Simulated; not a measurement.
# Na3CdMo: a trial structure relaxed

The task: take a trial cell of Na3CdMo to zero force and stress.

Method: DFT PBE, scalar-relativistic, plane waves, PAW.

## 1. The starting structure

It takes space group Pm-3m (No. 221, cubic). The conventional cell has a = 4.584 Å, b = 4.584 Å, c = 4.584 Å, α = 90.00°, β = 90.00°, γ = 90.00°. Na (site symmetry 4/mmm) has 2 Mo at 2.29 Å as nearest neighbours. Cd (site symmetry m-3m) is surrounded by 12 Na at 3.24 Å. Mo (site symmetry m-3m) is surrounded by 6 Na at 2.29 Å.

Coordinates:

```
Na Cd Mo
1.0
     4.58387    0.00000    0.00000
     0.00000    4.58387    0.00000
     0.00000    0.00000    4.58387
Na Cd Mo
3 1 1
Direct
  0.50000 0.00000 0.00000
  0.00000 0.50000 0.00000
  0.00000 0.00000 0.50000
  0.50000 0.50000 0.50000
  0.00000 0.00000 0.00000
```

A structure generator made this guess: species swapped into a database cell of NaOsO3 (Pm-3m, No. 221), with Cd on the Na sites, Mo on the Os sites and Na on the O sites. The dimensions are guesses.

## 2. Probe: one point on a coarse mesh

Input file input.yaml:

```yaml
crystal:
  lattice:
    - [4.58386772, 0.0, 0.0]
    - [0.0, 4.58386772, 0.0]
    - [0.0, 0.0, 4.58386772]
  atoms:
    - { symbol: Na, position: [0.5, 0.0, 0.0] }
    - { symbol: Na, position: [0.0, 0.5, 0.0] }
    - { symbol: Na, position: [0.0, 0.0, 0.5] }
    - { symbol: Cd, position: [0.5, 0.5, 0.5] }
    - { symbol: Mo, position: [0.0, 0.0, 0.0] }
basis:
  ecutwfc: 420
kpoints:
  mp_grid: { grid: [4, 4, 4] }
hamiltonian:
  xc: pbe
scf:
  occupations: { method: gaussian, width: 0.1 }
  lower_state_search: "off"
output:
  forces: true
  stress: true
  eigenvalues: true
```

Launch:

```
$ dft run input.yaml --threads 1 --pin off --max-ram 2048MiB --backend cpu --events-out ev --progress --plain --runs-dir out
```

Output, cut to the lines that bear on the results:

```text
Warning: RAYON_NUM_THREADS=1 ignored (pool sized by the plan → 1); use --threads N
[...]
Pseudopotentials: kind: paw
Pseudopotential: Na, paw, valence charge 9, recommended cutoff 420 eV (normal), Na.paw
Pseudopotential: Cd, paw, valence charge 20, recommended cutoff 420 eV (normal), Cd.paw
Pseudopotential: Mo, paw, valence charge 14, recommended cutoff 420 eV (normal), Mo.paw
Functional definition: PBE
[...]
Crystal: 5 atoms, lattice volume = 96.316 Å³
Basis set: ecut = 420 eV, 1863 PW (Γ), exchange–correlation on 64×64×64 points (8 copies of the dense FFT grid, shifted against one another)
Bands: 37, of which v1, the nominal top of the filled ones, is band 31 counted from 1 (30 counted from 0)
Symmetry: 48 space group operations
[...]
SCF converged after 9 iterations
Free energy (F): -17658.575793 eV
[...]
E sigma→0 (E₀):  -17658.560492 eV
Entropy (-TS):   -0.030601 eV (-6.120 meV/atom)
Fermi energy:    9.164449 eV
[...]
--- Forces (eV/Å), atoms counted from 1 ---
  atom   1  Na    -0.00000000    -0.00000000     0.00000000
  atom   2  Na     0.00000000     0.00000000    -0.00000000
  atom   3  Na     0.00000000     0.00000000     0.00000000
  atom   4  Cd     0.00000000    -0.00000000    -0.00000000
  atom   5  Mo    -0.00000000     0.00000000     0.00000000
[...]
--- Stress (GPa, compression-positive) ---
       20.497919       0.000000       0.000000
        0.000000      20.497919       0.000000
        0.000000       0.000000      20.497919
  P = ⅓ Tr σ = 20.4979 GPa (204.979 kbar)
--- Band table (eV; the first three rows and the last of 10) ---
[...]
```

Run time: 2.4 s. Hardware: 1 thread of Arm Neoverse V1, shared host; peak memory 0.34 GiB.

From the probe: pressure 20.5 GPa, largest force 0.00 eV/Å, gap on this mesh none (metal). A cheap, loose relaxation comes first.

## 3. Rough relaxation on the coarse mesh

input.yaml, as its differences from that of step 2:

```diff
@@ -24 +24,6 @@
   eigenvalues: true
+relax:
+  adjacent_minimum: "off"
+  f_tol: 0.04
+  max_steps: 70
+  cell: { stress_tol: 0.4 }
```

Launch:

```
$ dft run input.yaml --threads 1 --pin off --max-ram 2048MiB --backend cpu --events-out ev --progress --plain --runs-dir out
```

Output:

```text
Warning: RAYON_NUM_THREADS=1 ignored (pool sized by the plan → 1); use --threads N
Engine: dft, aarch64-unknown-linux-gnu
[... 5 set-up lines as earlier in the session ...]
  parameter kappa = 0.804
  parameter beta = 0.06672455060314922
  exchange = pbe_x(kappa = kappa, mu = beta*pi^2/3)
  correlation = pbe_c(beta = beta)
Crystal: 5 atoms, lattice volume = 96.316 Å³
Basis set: ecut = 420 eV, 1863 PW (Γ), exchange–correlation on 64×64×64 points (8 copies of the dense FFT grid, shifted against one another)
Bands: 37, of which v1, the nominal top of the filled ones, is band 31 counted from 1 (30 counted from 0)
[... 1 set-up line as earlier in the session ...]
Space group: Pm-3m (ITA 221), of the structure as read, at distance tolerance 4.6e-5 Å
k-points: 10 of 64
Non-local potential: Na, projectors of the file, l = 0: 3, l = 1: 2, l = 2: 1
Non-local potential: Cd, projectors of the file, l = 0: 3, l = 1: 2, l = 2: 2, l = 3: 1
Non-local potential: Mo, projectors of the file, l = 0: 3, l = 1: 2, l = 2: 2, l = 3: 1
PAW form: soft (Blöchl's): semilocal exchange-correlation on the pseudo side does not see the compensation charge
PAW one-centre angular grid: Na, 110 points (default); XC on 64 Gauss nodes
PAW one-centre angular grid: Cd, 590 points (default); XC on 64 Gauss nodes
PAW one-centre angular grid: Mo, 590 points (default); XC on 64 Gauss nodes
Initial density: superposition of atomic densities (neutral atoms: chi_scale 0, normalization atom), corrected by the library's trained network
Initial wavefunctions: pseudopotential atomic-orbital guess
Functional: x = pbe(κ = 0.804, μ = 0.2195149727645171), c = pbe(β = 0.06672455060314922)
SCF iter   1: F=—  HF=-17658.661979 eV  |F-HF|=—  |Δ(HF+E_count)|=         —  Δρ=1.60e-2  dr2=7.22e-1  ethr=1.77e-3  ⟨swp⟩=6.1  Hψ=1370  notcnv=0
preconditioner: auto → Kerker (q_TF=auto, 2.528 Å⁻¹)  [metal: Δε(μ)=0.057 eV  Ē_g=7.667 eV  σ=0.100 eV  W_gap=0.30  n_scr=26 (ndim 8)  ℏωp=17.3 eV  f_vac=0.000  D(μ)=5.18/eV (n_scr^D=56)]
SCF iter   2: F=—  HF=-17658.602551 eV  |F-HF|=—  |Δ(HF+E_count)|=   5.94e-2  Δρ=8.60e-3  dr2=2.31e-1  ethr=1.18e-3  ⟨swp⟩=1.4  Hψ=456  notcnv=0  defer=3
SCF iter   3: F=—  HF=-17658.576323 eV  |F-HF|=—  |Δ(HF+E_count)|=   2.62e-2  Δρ=1.13e-3  dr2=2.20e-3  ethr=3.79e-4  ⟨swp⟩=2.0  Hψ=428  notcnv=0  defer=8
SCF iter   4: F=—  HF=-17658.576009 eV  |F-HF|=—  |Δ(HF+E_count)|=   3.13e-4  Δρ=4.86e-4  dr2=2.62e-4  ethr=3.60e-6  ⟨swp⟩=2.0  Hψ=493  notcnv=0  defer=12
SCF iter   5: F=—  HF=-17658.575959 eV  |F-HF|=—  |Δ(HF+E_count)|=   5.09e-5  Δρ=1.20e-4  dr2=2.46e-5  ethr=4.29e-7  ⟨swp⟩=2.0  Hψ=651  notcnv=0  defer=12
SCF iter   6: F=—  HF=-17658.575794 eV  |F-HF|=—  |Δ(HF+E_count)|=   1.65e-4  Δρ=7.96e-5  dr2=9.48e-6  ethr=4.04e-8  ⟨swp⟩=2.0  Hψ=548  notcnv=0  defer=12
SCF iter   7: F=—  HF=-17658.575793 eV  |F-HF|=—  |Δ(HF+E_count)|=   7.16e-7  Δρ=1.49e-5  dr2=2.15e-7  ethr=1.55e-8  ⟨swp⟩=2.0  Hψ=392  notcnv=0  defer=12
SCF iter   8: F=—  HF=-17658.575793 eV  |F-HF|=—  |Δ(HF+E_count)|=   6.11e-8  Δρ=8.99e-6  dr2=1.15e-7  ethr=1.64e-10  ⟨swp⟩=8.8  Hψ=1454  notcnv=0
SCF iter   9: F=-17658.575793 eV  HF=-17658.575793 eV  |F-HF|=2.31e-9  |Δ(HF+E_count)|=   1.21e-8  Δρ=2.27e-6  dr2=5.94e-9  ethr=1.64e-10  ⟨swp⟩=3.3  Hψ=999  notcnv=0
SCF 1 converged in 9 iterations: F = -17658.575793 eV  dr2 = 5.94e-9
relax step   1: F+E_penalty+E_count = -17658.57579273 eV  Δ(F+E_penalty+E_count) = +0.000e0 eV  max|allowed force component| = 6.672e-29 eV/Å  Δτ_max = 0.0000 Å  P = +20.498 GPa  Ω = 96.316 Å³  (9 SCF iters, dr2 threshold 1.00e-7 eV, accepted)
Crystal: 5 atoms, lattice volume = 111.100 Å³
Basis set: ecut = 420 eV, 2109 PW (Γ), exchange–correlation on 64×64×64 points (8 copies of the dense FFT grid, shifted against one another)
Initial density: handed on by an earlier stage of this run
Initial wavefunctions: those handed on with the density
iter 1 solved again at ethr=8.14e-4 eV; its pass at ethr=3.10e-3 eV (dr2=4.97e-1 eV) is discarded
SCF iter   1: F=—  HF=-17660.080597 eV  |F-HF|=—  |Δ(HF+E_count)|=         —  Δρ=1.20e-2  dr2=4.96e-1  ethr=8.14e-4  ⟨swp⟩=1.0  Hψ=1726  notcnv=0
preconditioner: auto → Kerker (q_TF=auto, 2.469 Å⁻¹)  [metal: Δε(μ)=0.033 eV  Ē_g=7.217 eV  σ=0.100 eV  W_gap=0.19  n_scr=26 (ndim 8)  ℏωp=16.1 eV  f_vac=0.000  D(μ)=7.10/eV (n_scr^D=80)]
SCF iter   2: F=—  HF=-17660.036534 eV  |F-HF|=—  |Δ(HF+E_count)|=   4.41e-2  Δρ=6.48e-3  dr2=1.51e-1  ethr=8.14e-4  ⟨swp⟩=1.1  Hψ=371  notcnv=0
SCF iter   3: F=—  HF=-17660.017085 eV  |F-HF|=—  |Δ(HF+E_count)|=   1.94e-2  Δρ=1.27e-3  dr2=2.95e-3  ethr=2.47e-4  ⟨swp⟩=1.8  Hψ=407  notcnv=0
SCF iter   4: F=—  HF=-17660.016802 eV  |F-HF|=—  |Δ(HF+E_count)|=   2.83e-4  Δρ=6.60e-4  dr2=4.05e-4  ethr=4.83e-6  ⟨swp⟩=2.0  Hψ=522  notcnv=0
SCF iter   5: F=—  HF=-17660.017313 eV  |F-HF|=—  |Δ(HF+E_count)|=   5.11e-4  Δρ=1.52e-4  dr2=3.49e-5  ethr=6.63e-7  ⟨swp⟩=2.2  Hψ=646  notcnv=0
SCF iter   6: F=—  HF=-17660.017312 eV  |F-HF|=—  |Δ(HF+E_count)|=   1.23e-6  Δρ=4.20e-5  dr2=4.02e-6  ethr=5.72e-8  ⟨swp⟩=2.0  Hψ=430  notcnv=0
SCF iter   7: F=-17660.017311 eV  HF=-17660.017311 eV  |F-HF|=1.85e-7  |Δ(HF+E_count)|=   3.99e-7  Δρ=1.50e-5  dr2=3.75e-7  ethr=8.20e-10  ⟨swp⟩=7.8  Hψ=1428  notcnv=0
SCF 2 converged in 7 iterations: F = -17660.017311 eV  dr2 = 3.75e-7
relax step   2: F+E_penalty+E_count = -17660.01731111 eV  Δ(F+E_penalty+E_count) = -1.442e0 eV  max|allowed force component| = 4.843e-29 eV/Å  Δτ_max = 0.0000 Å  P = +11.689 GPa  Ω = 111.100 Å³  energy of the carried Pulay correction = -2.313e-3 eV  (7 SCF iters, dr2 threshold 5.00e-7 eV, accepted)
Crystal: 5 atoms, lattice volume = 127.324 Å³
Basis set: ecut = 420 eV, 2517 PW (Γ), exchange–correlation on 64×64×64 points (8 copies of the dense FFT grid, shifted against one another)
iter 1 solved again at ethr=5.19e-4 eV; its pass at ethr=3.10e-3 eV (dr2=3.17e-1 eV) is discarded
SCF iter   1: F=—  HF=-17660.940977 eV  |F-HF|=—  |Δ(HF+E_count)|=         —  Δρ=9.52e-3  dr2=3.12e-1  ethr=5.19e-4  ⟨swp⟩=1.0  Hψ=1771  notcnv=0
preconditioner: auto → Kerker (q_TF=auto, 2.413 Å⁻¹)  [metal: Δε(μ)=0.057 eV  Ē_g=6.821 eV  σ=0.100 eV  W_gap=0.30  n_scr=26 (ndim 8)  ℏωp=15.1 eV  f_vac=0.000  D(μ)=11.01/eV (n_scr^D=146)]
SCF iter   2: F=—  HF=-17660.914503 eV  |F-HF|=—  |Δ(HF+E_count)|=   2.65e-2  Δρ=5.33e-3  dr2=9.96e-2  ethr=5.11e-4  ⟨swp⟩=1.1  Hψ=371  notcnv=0
SCF iter   3: F=—  HF=-17660.901032 eV  |F-HF|=—  |Δ(HF+E_count)|=   1.35e-2  Δρ=1.06e-3  dr2=3.18e-3  ethr=1.63e-4  ⟨swp⟩=1.9  Hψ=387  notcnv=0
SCF iter   4: F=—  HF=-17660.900606 eV  |F-HF|=—  |Δ(HF+E_count)|=   4.26e-4  Δρ=6.12e-4  dr2=4.77e-4  ethr=5.21e-6  ⟨swp⟩=2.0  Hψ=543  notcnv=0
SCF iter   5: F=—  HF=-17660.901664 eV  |F-HF|=—  |Δ(HF+E_count)|=   1.06e-3  Δρ=1.41e-4  dr2=4.35e-5  ethr=7.82e-7  ⟨swp⟩=2.0  Hψ=647  notcnv=0
SCF iter   6: F=—  HF=-17660.901662 eV  |F-HF|=—  |Δ(HF+E_count)|=   2.51e-6  Δρ=4.45e-5  dr2=4.27e-6  ethr=7.14e-8  ⟨swp⟩=2.0  Hψ=417  notcnv=0
SCF iter   7: F=-17660.901661 eV  HF=-17660.901661 eV  |F-HF|=1.61e-7  |Δ(HF+E_count)|=   4.25e-7  Δρ=1.91e-5  dr2=3.86e-7  ethr=8.20e-10  ⟨swp⟩=7.7  Hψ=1569  notcnv=0
SCF 3 converged in 7 iterations: F = -17660.901661 eV  dr2 = 3.86e-7
relax step   3: F+E_penalty+E_count = -17660.90166124 eV  Δ(F+E_penalty+E_count) = -8.844e-1 eV  max|allowed force component| = 3.487e-29 eV/Å  Δτ_max = 0.0000 Å  P = +6.283 GPa  Ω = 127.324 Å³  energy of the carried Pulay correction = -4.503e-3 eV  (7 SCF iters, dr2 threshold 5.00e-7 eV, accepted)
[... 13 lines left out ...]
relax step   4: F+E_penalty+E_count = -17661.36381213 eV  Δ(F+E_penalty+E_count) = -4.622e-1 eV  max|allowed force component| = 2.271e-29 eV/Å  Δτ_max = 0.0000 Å  P = +2.181 GPa  Ω = 145.056 Å³  energy of the carried Pulay correction = -6.566e-3 eV  (8 SCF iters, dr2 threshold 5.00e-7 eV, accepted)
[... 13 lines left out ...]
relax step   5: F+E_penalty+E_count = -17661.42519048 eV  Δ(F+E_penalty+E_count) = -6.138e-2 eV  max|allowed force component| = 6.058e-28 eV/Å  Δτ_max = 0.0000 Å  P = -0.487 GPa  Ω = 156.625 Å³  energy of the carried Pulay correction = -7.762e-3 eV  (8 SCF iters, dr2 threshold 5.00e-7 eV, accepted)
[... 11 lines left out ...]
relax step   6: F+E_penalty+E_count = -17661.42838312 eV  Δ(F+E_penalty+E_count) = -3.193e-3 eV  max|allowed force component| = 1.851e-29 eV/Å  Δτ_max = 0.0000 Å  P = +0.060 GPa  Ω = 154.377 Å³  energy of the carried Pulay correction = -7.538e-3 eV  (6 SCF iters, dr2 threshold 5.00e-7 eV, accepted)
[... 14 lines left out ...]
relax step   7: F+E_penalty+E_count = -17661.64312181 eV  Δ(F+E_penalty+E_count) = -2.147e-1 eV  max|allowed force component| = 1.334e-29 eV/Å  Δτ_max = 0.0000 Å  P = +2.561 GPa  Ω = 154.377 Å³  stress off target by 2.56e0 GPa  SCF on the basis re-selected at this cell (its energy is not comparable with the rows above)  (9 SCF iters)
[... 13 lines left out ...]
relax step   8: F+E_penalty+E_count = -17661.77149049 eV  Δ(F+E_penalty+E_count) = -1.284e-1 eV  max|allowed force component| = 1.778e-29 eV/Å  Δτ_max = 0.0000 Å  P = +1.652 GPa  Ω = 164.297 Å³  energy of the carried Pulay correction = -1.167e-3 eV  (7 SCF iters, dr2 threshold 5.00e-7 eV, accepted)
[... 13 lines left out ...]
relax step   9: F+E_penalty+E_count = -17661.88823569 eV  Δ(F+E_penalty+E_count) = -1.167e-1 eV  max|allowed force component| = 3.266e-29 eV/Å  Δτ_max = 0.0000 Å  P = +0.293 GPa  Ω = 185.239 Å³  energy of the carried Pulay correction = -5.096e-3 eV  (8 SCF iters, dr2 threshold 5.00e-7 eV, accepted)
Basis set: ecut = 420 eV, 3695 PW (Γ), exchange–correlation on 80×80×80 points (8 copies of the dense FFT grid, shifted against one another)
iter 1 solved again at ethr=1.54e-6 eV; its pass at ethr=3.10e-3 eV (dr2=9.39e-4 eV) is discarded
SCF iter   1: F=—  HF=-17661.881072 eV  |F-HF|=—  |Δ(HF+E_count)|=         —  Δρ=5.15e-4  dr2=8.43e-5  ethr=1.54e-6  ⟨swp⟩=2.9  Hψ=2111  notcnv=0
preconditioner: auto → LDOS  [metal: Δε(μ)=0.030 eV  Ē_g=5.986 eV  σ=0.100 eV  W_gap=0.17  n_scr=32 (ndim 8)  ℏωp=12.5 eV  f_vac=0.046  D(μ)=21.77/eV (n_scr^D=304)  β→1.0]
SCF iter   2: F=—  HF=-17661.891345 eV  |F-HF|=—  |Δ(HF+E_count)|=   1.03e-2  Δρ=7.18e-5  dr2=2.94e-5  ethr=1.38e-7  ⟨swp⟩=2.0  Hψ=617  notcnv=0
SCF iter   3: F=—  HF=-17661.891331 eV  |F-HF|=—  |Δ(HF+E_count)|=   1.49e-5  Δρ=3.94e-5  dr2=7.96e-6  ethr=4.83e-8  ⟨swp⟩=1.1  Hψ=371  notcnv=0
SCF iter   4: F=—  HF=-17661.891324 eV  |F-HF|=—  |Δ(HF+E_count)|=   6.34e-6  Δρ=2.57e-5  dr2=1.85e-6  ethr=1.30e-8  ⟨swp⟩=2.9  Hψ=578  notcnv=0
SCF iter   5: F=—  HF=-17661.891320 eV  |F-HF|=—  |Δ(HF+E_count)|=   4.24e-6  Δρ=9.48e-6  dr2=2.65e-7  ethr=3.03e-9  ⟨swp⟩=3.0  Hψ=736  notcnv=0
SCF iter   6: F=—  HF=-17661.891320 eV  |F-HF|=—  |Δ(HF+E_count)|=   1.30e-7  Δρ=6.23e-6  dr2=1.48e-7  ethr=4.35e-10  ⟨swp⟩=2.0  Hψ=423  notcnv=0
SCF iter   7: F=—  HF=-17661.891320 eV  |F-HF|=—  |Δ(HF+E_count)|=   1.10e-7  Δρ=4.20e-6  dr2=6.98e-8  ethr=2.42e-10  ⟨swp⟩=1.0  Hψ=370  notcnv=0
SCF iter   8: F=—  HF=-17661.891320 eV  |F-HF|=—  |Δ(HF+E_count)|=   1.35e-7  Δρ=1.46e-6  dr2=3.43e-9  ethr=1.14e-10  ⟨swp⟩=2.0  Hψ=417  notcnv=0
SCF iter   9: F=—  HF=-17661.891320 eV  |F-HF|=—  |Δ(HF+E_count)|=   8.06e-9  Δρ=1.28e-6  dr2=7.34e-9  ethr=5.25e-12  ⟨swp⟩=4.0  Hψ=1033  notcnv=0
SCF iter  10: F=-17661.891320 eV  HF=-17661.891320 eV  |F-HF|=3.35e-10  |Δ(HF+E_count)|=  9.46e-10  Δρ=2.84e-7  dr2=9.24e-11  ethr=5.25e-12  ⟨swp⟩=2.0  Hψ=1091  notcnv=0
SCF 10 converged in 10 iterations: F = -17661.891320 eV  dr2 = 9.24e-11
relax step  10: F+E_penalty+E_count = -17661.89132036 eV  Δ(F+E_penalty+E_count) = -3.085e-3 eV  max|allowed force component| = 1.416e-29 eV/Å  Δτ_max = 0.0000 Å  P = +0.305 GPa  Ω = 185.239 Å³  stress off target by 3.05e-1 GPa  SCF on the basis re-selected at this cell (its energy is not comparable with the rows above)  (10 SCF iters)
basis re-selected at this cell: Δ(F+E_penalty+E_count) = -3.085e-3 eV, ΔP = +0.012 GPa vs the last step (what re-selecting the basis moved, of the pressure what is left beyond the Pulay correction that the steps carried, after the strain that the cell walked since its last selection, with what the two solves' SCF thresholds leave and, on support functions, any second-order correction that the steps lacked; it is no measure of the basis error at this ecutwfc). The dense FFT grid was sized anew with the basis: this SCF ran on 40×40×40 points, the steps before it on 36×36×36, so part of this shift can come from that change (see relax.cell in the input reference). This SCF's stress stands 3.05e-1 GPa from its target on what of the cell is left free (relax.cell.stress_tol is 4.00e-1 GPa) and its largest allowed force component is 1.42e-29 eV/Å (relax.f_tol is 4.00e-2 eV/Å): within both
SCF converged after 10 iterations
Free energy (F): -17661.891320 eV
Harris-Foulkes:  -17661.891320 eV  (|F-HF|=3.35e-10)
Internal energy: -17661.782497 eV  (E = F + TS)
E sigma→0 (E₀):  -17661.836909 eV
Entropy (-TS):   -0.108823 eV (-21.765 meV/atom)
Fermi energy:    3.354378 eV
--- Per-component energies (eV) ---
  E_band       = -1548.101855
  E_kinetic    = 1306.551718
  E_local      = -10281.255169  (includes V_loc(G=0)·N_el)
  E_nonlocal   = 528.022083
  E_hartree    = 4147.919558
  E_xc         = -469.444101
  E_vxc        = -590.309732  (∫ρ·V_xc dr)
  E_paw        = -8075.992459  (= ΣΔE_a)
  E_vpaw       = -806.949984  (= ΣTr[D̂ρ^β])
  E_aug_tail   = -0.000055  (compensation charges beyond the density's cutoff)
  E_ewald      = -4817.584072
  E_smearing   = -0.108823  (= −TS)
  E_closure    = -0.000000  (closes the sum)
  Σ components = -17661.891320   (vs F -17661.891320, Δ=0.00e0)
--- Forces (eV/Å), atoms counted from 1 ---
  atom   1  Na     0.00000000     0.00000000     0.00000000
  atom   2  Na    -0.00000000     0.00000000    -0.00000000
  atom   3  Na     0.00000000     0.00000000    -0.00000000
  atom   4  Cd     0.00000000    -0.00000000    -0.00000000
  atom   5  Mo     0.00000000     0.00000000    -0.00000000
  max |Σ_I F_I| component: 3.44e-29 eV/Å
--- Stress (GPa, compression-positive) ---
        0.305017      -0.000000       0.000000
       -0.000000       0.305017       0.000000
        0.000000       0.000000       0.305017
  P = ⅓ Tr σ = 0.3050 GPa (3.050 kbar)
--- Band table (eV; the first three rows and the last of 10) ---
  k-point 0: bands = ["-99.0874", "-60.1435", "-60.1435", "-60.1435", "-56.6729", "-48.8896", "-48.8892", "-48.8892", "-30.8319", "-30.8319", "-30.8319", "-20.8406", "-20.8406", "-20.8406", "-20.8041", "-20.8041", "-20.8041", "-20.8033", "-20.8033", "-20.8033", "-4.9340", "-4.9340", "-4.9286", "-4.9286", "-4.9286", "-0.3883", "2.7537", "2.9882", "2.9882", "3.4192", "3.4192", "3.4192", "4.5798", "4.5798", "4.5798", "7.0270", "7.0270"]
  k-point 1: bands = ["-99.0874", "-60.1435", "-60.1435", "-60.1435", "-56.6729", "-48.8896", "-48.8893", "-48.8892", "-30.8319", "-30.8319", "-30.8308", "-20.8442", "-20.8404", "-20.8404", "-20.8045", "-20.8041", "-20.8041", "-20.8035", "-20.8035", "-20.8033", "-4.9337", "-4.9305", "-4.9296", "-4.9296", "-4.9285", "-0.1175", "2.0187", "3.0186", "3.1599", "3.3096", "3.3096", "3.4264", "4.6515", "4.9924", "4.9924", "6.7460", "7.0724"]
  k-point 2: bands = ["-99.0874", "-60.1435", "-60.1435", "-60.1435", "-56.6729", "-48.8895", "-48.8895", "-48.8892", "-30.8318", "-30.8318", "-30.8296", "-20.8479", "-20.8402", "-20.8402", "-20.8049", "-20.8042", "-20.8042", "-20.8037", "-20.8037", "-20.8034", "-4.9334", "-4.9306", "-4.9306", "-4.9283", "-4.9269", "0.4285", "1.1047", "3.0498", "3.2274", "3.2274", "3.4141", "3.4337", "4.9257", "5.6752", "5.8436", "5.8436", "6.1469"]
  k-point 9: bands = ["-99.0874", "-60.1435", "-60.1435", "-60.1435", "-56.6729", "-48.8895", "-48.8895", "-48.8895", "-30.8296", "-30.8296", "-30.8296", "-20.8569", "-20.8435", "-20.8435", "-20.8091", "-20.8091", "-20.8091", "-20.7994", "-20.7994", "-20.7994", "-4.9335", "-4.9335", "-4.9335", "-4.9229", "-4.9229", "1.2146", "2.6699", "2.8015", "2.8015", "2.8015", "3.4934", "3.4934", "4.1864", "4.1864", "4.1864", "5.0463", "5.0463"]
--- Relaxed structure (8 steps of the walk, 8 accepted, 2 SCFs on fresh bases) ---
  F+E_penalty+E_count = -17661.89132036 eV   max|allowed force component| = 1.416e-29 eV/Å   (the final SCF, on the basis selected at the relaxed cell)
  cell:  # Å, volume = 185.2390 Å³
    - [5.700471729818678, -1.1043001436332853e-32, 8.552847072295026e-50]
    - [-6.677560229055119e-33, 5.700471729818678, 1.283953296258157e-34]
    - [1.0271626370065259e-33, 3.851859888774472e-34, 5.700471729818678]
  atoms:
    - { symbol: Na, position: [0.5, -4.52978434009399e-36, 1.7506412890804483e-37] }
    - { symbol: Na, position: [1.728758274672804e-35, 0.5, 1.7506412905771287e-37] }
    - { symbol: Na, position: [1.6849922422671694e-35, -6.38984071025459e-36, 0.5] }
    - { symbol: Cd, position: [0.5, 0.5, 0.5] }
    - { symbol: Mo, position: [5.689584191818551e-36, -4.7486145011223084e-36, 1.7506412910229308e-37] }
```

Run time: 31 s. Hardware: 1 thread of Arm Neoverse V1, shared host; peak memory 0.43 GiB.

Step by step:

```
step  energy from step 1 (eV/cell)  largest force component (eV/Å)  pressure (GPa)  volume (Å³)
   1                        0.0000                          0.0000           20.50        96.32
   2                       -1.4415                          0.0000           11.69       111.10
   3                       -2.3259                          0.0000            6.28       127.32
   4                       -2.7880                          0.0000            2.18       145.06
   5                       -2.8494                          0.0000           -0.49       156.63
   6                       -2.8526                          0.0000            0.06       154.38
   7                       -3.0673                          0.0000            2.56       154.38
   8                       -3.1957                          0.0000            1.65       164.30
   9                       -3.3124                          0.0000            0.29       185.24
  10                       -3.3155                          0.0000            0.31       185.24
```

Step 1 is the start. Steps 7, 10 each repeat the geometry before them on a plane-wave basis chosen anew, so the energy can jump there without any move.

|  | before | after | change |
| --- | --- | --- | --- |
| a (Å) | 4.584 | 5.700 | +24.4 % |
| b (Å) | 4.584 | 5.700 | +24.4 % |
| c (Å) | 4.584 | 5.700 | +24.4 % |
| volume (Å³/atom) | 19.26 | 37.05 | +92.3 % |
| shortest distance (Å) | 2.292 | 2.850 | +24.4 % |
| space group (0.01 Å) | Pm-3m | Pm-3m | same |

The run keeps the 48 symmetry operations of the start, so it could not have lowered the symmetry.

(Part 1 of 3 ends here.)
